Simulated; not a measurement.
# ClFS2W: single points with varied inputs

Aim: run ClFS2W under a spread of inputs, and see what each costs and gives.

The runs use an electronic-structure code, Gaussian basis; the settings change from run to run.

## Step 1: The molecule

The geometry comes from an earlier relaxation with PBE0-D4 in a triple-zeta def2 set; it is a stationary point. W takes a core potential in def2 sets; no spin-orbit term is included.

5 atoms, charge 0, spin multiplicity 1.

Atoms are counted from 1 here; the program's logs count them from 0.

Bond lengths: F1–W2 1.843 Å, W2–S3 2.111 Å, W2–S4 2.111 Å, W2–Cl5 2.241 Å. Angles: F1–W2–S3 109.3°, F1–W2–S4 109.3°, F1–W2–Cl5 112.8°, S3–W2–S4 108.0°, S3–W2–Cl5 108.7°, S4–W2–Cl5 108.7°.

## Step 2: HF/ANO-RCC-VTZP

Set apart from the defaults: high accuracy.

Input file in.yaml:

```yaml
crystal:
  periodic: [false, false, false]
  atoms:
    - {symbol: F, position_ang: [-0.639281, -0.365117, 1.771435]}
    - {symbol: W, position_ang: [-0.017961, -0.032290, 0.068964]}
    - {symbol: S, position_ang: [1.953392, -0.765241, -0.108556]}
    - {symbol: S, position_ang: [-1.223985, -1.059603, -1.325703]}
    - {symbol: Cl, position_ang: [-0.022165, 2.148650, -0.447540]}
basis:
  gaussian: {orbitals: ANO-RCC-VTZP}
hamiltonian: {xc: {name: HF}}
accuracy: high
output: {forces: true}
```

Launch:

```console
dft run in.yaml --threads 4 --pin off --events-out ev --progress --plain --max-ram 10444MiB
```

The program printed:

```text
Functional definition: HF
  name "HF"
  cite "Fock, Z. Phys. 61, 126 (1930) doi:10.1007/BF01340294"
  parent pbe
  exchange = exact_x
  correlation = 0
4278 factors; integrals over basis functions are off by at most 5.8e-9 eV
mean field evaluation 1: about -476135.8479 eV, gradient 6.0e1 eV
mean field evaluation 2: about -476136.3951 eV, gradient 6.1e1 eV
mean field evaluation 4: about -476143.7649 eV, gradient 1.1e1 eV
mean field evaluation 8: about -476143.9738 eV, gradient 1.0e0 eV
mean field evaluation 16: about -476143.9784 eV, gradient 1.2e-8 eV
mean field -476143.97842797 eV, -17497.9684652475 hartree, gradient 5.2e-8 eV, S^2 0.000000; 0 other end points of the search recorded, 0 dependent functions left out
the calculation of the forces begins
reference -476143.97842797 eV, -17497.9684652475 hartree; 66, 66 occupied and 170, 170 virtual orbitals, 4278 factors
Total energy: -476143.97842797 eV, -17497.9684652475 hartree
Relativity: scalar
Atom 0 at    -0.639281    -0.365117     1.771435 Å, force     0.220506     0.287617    -0.645232 eV/Å
Atom 1 at    -0.017961    -0.032290     0.068964 Å, force     0.239129    -1.494687    -0.262754 eV/Å
Atom 2 at     1.953392    -0.765241    -0.108556 Å, force    -0.851212     0.400385     0.172957 eV/Å
Atom 3 at    -1.223985    -1.059603    -1.325703 Å, force     0.443423     0.520300     0.668905 eV/Å
Atom 4 at    -0.022165     2.148650    -0.447540 Å, force    -0.051846     0.286384     0.066124 eV/Å
Dipole moment:    -0.005543     0.162832    -0.024914 e Å
```

It took 6.7 min on 4 threads of Arm Neoverse V1, shared host; peak memory 2.3 GiB.

Largest force 1.536 eV/Å, dipole 0.79 D.

## Step 3: HSE06/def2-mTZVP

Options: D3(BJ) dispersion.

in.yaml, as its differences from that of step 2:

```diff
@@ -9,5 +9,3 @@
 basis:
-  gaussian: {orbitals: ANO-RCC-VTZP}
-hamiltonian: {xc: {name: HF}}
-accuracy: high
-output: {forces: true}
+  gaussian: {orbitals: def2-mTZVP}
+hamiltonian: {xc: {name: HSE06}, dispersion: d3bj}
```

Same command.

The program printed:

```text
Functional definition: HSE06
  name "HSE06"
  cite "Heyd, Scuseria & Ernzerhof, J. Chem. Phys. 118, 8207 (2003) doi:10.1063/1.1564060"
  cite "Krukau, Vydrov, Izmaylov & Scuseria, J. Chem. Phys. 125, 224106 (2006) doi:10.1063/1.2404663"
  cite "Heyd & Scuseria, J. Chem. Phys. 120, 7274 (2004) doi:10.1063/1.1668634"
  cite "Ernzerhof & Perdew, J. Chem. Phys. 109, 3313 (1998) doi:10.1063/1.476928"
  cite "Perdew, Burke & Ernzerhof, Phys. Rev. Lett. 77, 3865 (1996) doi:10.1103/PhysRevLett.77.3865"
  parent pbe
  parameter a = 0.25
  parameter omega = 0.11/bohr
  # The whole range is PBE's own exchange, as in plane waves. The composition of these papers is wPBEh.
  exchange = pbe_x - a*pbe_x_sr(omega) + a*exact_x_sr(omega)
  correlation = pbe_c
1125 factors; integrals over basis functions are off by at most 3.1e-4 eV
82 factors; integrals over basis functions are off by at most 2.8e-7 eV
mean field evaluation 1: about -38723.7602 eV, gradient 4.4e1 eV
mean field evaluation 2: about -38679.6006 eV, gradient 1.6e2 eV
mean field evaluation 4: about -38726.9290 eV, gradient 1.5e1 eV
mean field evaluation 8: about -38727.6099 eV, gradient 8.9e-1 eV
mean field evaluation 16: about -38727.6124 eV, gradient 6.2e-4 eV
mean field -38727.61235940 eV, -1423.2135036896 hartree, gradient 4.0e-5 eV, S^2 0.000000; 0 other end points of the search recorded, 0 dependent functions left out
reference -38727.61239820 eV, -1423.2135051154 hartree; 36, 36 occupied and 85, 85 virtual orbitals, 1125 factors
Total energy: -38727.80882702 eV, -1423.2207237413 hartree
```

It took 2.2 s on 4 threads of Arm Neoverse V1, shared host; peak memory 0.29 GiB.

## Step 4: wB97X-V/def2-TZVPP

Set apart from the defaults: charge -1, multiplicity 2, atoms shaken by 0.08 Å, density fitting with def2-universal-jkfit, a point charge of -1.00 e beside it, the search for lower states set to off.

Input file in.yaml:

```yaml
crystal:
  periodic: [false, false, false]
  atoms:
    - {symbol: F, position_ang: [-0.608674, -0.261075, 1.743925]}
    - {symbol: W, position_ang: [0.027002, -0.083178, 0.078863]}
    - {symbol: S, position_ang: [1.936367, -0.780040, 0.046147]}
    - {symbol: S, position_ang: [-1.299164, -1.094022, -1.388934]}
    - {symbol: Cl, position_ang: [-0.075389, 2.150673, -0.422215]}
basis:
  gaussian: {orbitals: def2-TZVPP, fitting: {mean_field: def2-universal-jkfit}, point_charges: [{charge: -1.00, position_ang: [5.570, 0.292, 0.963]}]}
total_charge: -1
magnetization: {spin_polarized: true, initial_magnetization: 1}
hamiltonian: {xc: {name: wB97X-V}}
scf: {lower_state_search: off}
output: {forces: true}
```

Launched as before.

The program printed:

```text
Functional definition: wB97X-V
  name "wB97X-V"
  cite "Mardirossian & Head-Gordon, Phys. Chem. Chem. Phys. 16, 9904 (2014) doi:10.1039/C3CP54374A"
  cite "Becke, J. Chem. Phys. 107, 8554 (1997) doi:10.1063/1.475007"
  cite "Vydrov & Van Voorhis, J. Chem. Phys. 133, 244103 (2010) doi:10.1063/1.3521275"
  parameter omega = 0.3/bohr
  parameter cx = 0.167
  parameter cx1 = 0.603
  parameter cx2 = 1.194
  parameter css0 = 0.556
  parameter css1 = -0.257
  parameter cos0 = 1.219
  parameter cos1 = -1.850
  parameter b = 6.0
  parameter c = 0.01
  exchange = spin_sum(e_x_unif_sr(omega)*poly(b97_u_x, 1 - cx, cx1, cx2)) + cx*exact_x_sr(omega) + exact_x_lr(omega)
  correlation = spin_sum(e_c_pw_same_spin*poly(b97_u_same, css0, css1))
      + integral(e_c_pw_opposite_spin*poly(b97_u_opposite, cos0, cos1)) + vv10(b, c)
these checks for a lower state are left out or cut short: stability, starts, cluster_reference, orbital_swaps, neighbouring_geometries, increment
688 factors; integrals over basis functions are off by at most 1.6e0 eV
688 factors; integrals over basis functions are off by at most 1.7e-6 eV
mean field evaluation 1: about -38730.1311 eV, gradient 3.2e1 eV
mean field evaluation 2: about -38711.2451 eV, gradient 7.9e1 eV
mean field evaluation 4: about -38735.8212 eV, gradient 1.5e0 eV
mean field evaluation 8: about -38735.8658 eV, gradient 2.9e-1 eV
mean field evaluation 16: about -38736.0884 eV, gradient 2.3e-2 eV
mean field -38736.09421831 eV, -1423.5252062554 hartree, gradient 2.6e-6 eV, S^2 0.755471; 0 other end points of the search recorded, 0 dependent functions left out
the calculation of the forces begins
reference -38736.09421656 eV, -1423.5252061910 hartree; 37, 36 occupied and 176, 177 virtual orbitals, 688 factors
Total energy: -38736.09421656 eV, -1423.5252061910 hartree
Atom 0 at    -0.608674    -0.261075     1.743925 Å, force    -1.711517    -0.185471     4.188787 eV/Å
Atom 1 at     0.027002    -0.083178     0.078863 Å, force    -2.130143    -0.101154    -5.003775 eV/Å
Atom 2 at     1.936367    -0.780040     0.046147 Å, force     3.346920    -1.059978     0.055538 eV/Å
Atom 3 at    -1.299164    -1.094022    -1.388934 Å, force     0.185733     0.176358     0.575584 eV/Å
Atom 4 at    -0.075389     2.150673    -0.422215 Å, force     0.002103     1.141210     0.117048 eV/Å
Dipole moment:     0.708470     0.214260     0.576938 e Å
Checks for a lower state left out: stability, starts, cluster_reference, orbital_swaps, neighbouring_geometries, increment
```

It took 15 s on 4 threads of Arm Neoverse V1, shared host; peak memory 0.91 GiB.

Largest force 5.439 eV/Å, ⟨S²⟩ 0.755.

## Step 5: PBEsol/def2-SVPD

Set apart from the defaults: D3(BJ) dispersion, relativity set to none.

Input file in.yaml:

```yaml
crystal:
  periodic: [false, false, false]
  atoms:
    - {symbol: F, position_ang: [-0.639281, -0.365117, 1.771435]}
    - {symbol: W, position_ang: [-0.017961, -0.032290, 0.068964]}
    - {symbol: S, position_ang: [1.953392, -0.765241, -0.108556]}
    - {symbol: S, position_ang: [-1.223985, -1.059603, -1.325703]}
    - {symbol: Cl, position_ang: [-0.022165, 2.148650, -0.447540]}
basis:
  gaussian: {orbitals: def2-SVPD}
hamiltonian: {xc: {name: PBEsol}, dispersion: d3bj, pseudopotentials: {relativity: none}}
```

Launched as before.

The program printed:

```text
Functional definition: PBEsol
  name "PBEsol"
  cite "Perdew et al., Phys. Rev. Lett. 100, 136406 (2008) doi:10.1103/PhysRevLett.100.136406"
  cite "Perdew, Burke & Ernzerhof, Phys. Rev. Lett. 77, 3865 (1996) doi:10.1103/PhysRevLett.77.3865"
  parent pbesol
  exchange = pbesol_x
  correlation = pbesol_c
1317 factors; their error is unknown
mean field evaluation 1: about -38647.3410 eV, gradient 4.1e1 eV
mean field evaluation 2: about -38607.5106 eV, gradient 1.5e2 eV
mean field evaluation 4: about -38649.6036 eV, gradient 2.2e1 eV
mean field evaluation 8: about -38650.7185 eV, gradient 3.9e-1 eV
mean field evaluation 16: about -38650.6783 eV, gradient 1.0e-4 eV
mean field -38650.67826989 eV, -1420.3862280479 hartree, gradient 4.3e-5 eV, S^2 0.000000; 0 other end points of the search recorded, 0 dependent functions left out
reference -38650.67832608 eV, -1420.3862301128 hartree; 36, 36 occupied and 103, 103 virtual orbitals, 1317 factors
Total energy: -38650.78720829 eV, -1420.3902314602 hartree
```

Run time: 1.6 s. Hardware: 4 threads of Arm Neoverse V1, shared host.

## Step 6: B3LYP5/def2-SVPD

Set apart from the defaults: charge +1, multiplicity 2, finite nuclei, high accuracy.

in.yaml, as its differences from that of step 5:

```diff
@@ -9,3 +9,7 @@
 basis:
-  gaussian: {orbitals: def2-SVPD}
-hamiltonian: {xc: {name: PBEsol}, dispersion: d3bj, pseudopotentials: {relativity: none}}
+  gaussian: {orbitals: def2-SVPD, nuclear_model: gaussian}
+total_charge: 1
+magnetization: {spin_polarized: true, initial_magnetization: 1}
+hamiltonian: {xc: {name: B3LYP5}}
+accuracy: high
+output: {forces: true}
```

The command is unchanged.

The program printed:

```text
Functional definition: B3LYP5
  name "B3LYP5"
  cite "Stephens, Devlin, Chabalowski & Frisch, J. Phys. Chem. 98, 11623 (1994) doi:10.1021/j100096a001"
  cite "Becke, Phys. Rev. A 38, 3098 (1988) doi:10.1103/PhysRevA.38.3098"
  cite "Lee, Yang & Parr, Phys. Rev. B 37, 785 (1988) doi:10.1103/PhysRevB.37.785"
  cite "Vosko, Wilk & Nusair, Can. J. Phys. 58, 1200 (1980) doi:10.1139/p80-159"
  parameter a0 = 0.2
  parameter ax = 0.72
  parameter ac = 0.81
  exchange = (1 - a0 - ax)*slater_x + ax*b88_x + a0*exact_x
  correlation = (1 - ac)*vwn5_c + ac*lyp_c
2649 factors; integrals over basis functions are off by at most 3.8e-9 eV
mean field evaluation 1: about -38707.4259 eV, gradient 4.2e1 eV
mean field evaluation 2: about -38605.0675 eV, gradient 1.6e2 eV
mean field evaluation 4: about -38712.8447 eV, gradient 1.4e1 eV
mean field evaluation 8: about -38713.8551 eV, gradient 2.2e-1 eV
mean field evaluation 16: about -38714.0283 eV, gradient 4.9e-3 eV
mean field evaluation 32: about -38714.0283 eV, gradient 4.3e-6 eV
mean field -38714.02826688 eV, -1422.7142974968 hartree, gradient 9.3e-8 eV, S^2 0.785923; 2 other end points of the search recorded, 0 dependent functions left out
the calculation of the forces begins
reference -38714.02830509 eV, -1422.7142989012 hartree; 36, 35 occupied and 103, 104 virtual orbitals, 2649 factors
Total energy: -38714.02830509 eV, -1422.7142989012 hartree
Atom 0 at    -0.639281    -0.365117     1.771435 Å, force     0.012279    -0.049801    -0.020034 eV/Å
Atom 1 at    -0.017961    -0.032290     0.068964 Å, force    -0.844192     2.098746     1.696201 eV/Å
Atom 2 at     1.953392    -0.765241    -0.108556 Å, force     1.307395    -0.857159    -0.493381 eV/Å
Atom 3 at    -1.223985    -1.059603    -1.325703 Å, force    -0.491220    -1.023806    -1.182358 eV/Å
Atom 4 at    -0.022165     2.148650    -0.447540 Å, force     0.015739    -0.167981    -0.000428 eV/Å
Dipole moment:     0.160330    -0.181158    -0.374733 e Å
```

It took 17 s on 4 threads of Arm Neoverse V1, shared host; peak memory 1 GiB.

Largest force 2.827 eV/Å, ⟨S²⟩ 0.786.

[end of part 1 of 2]
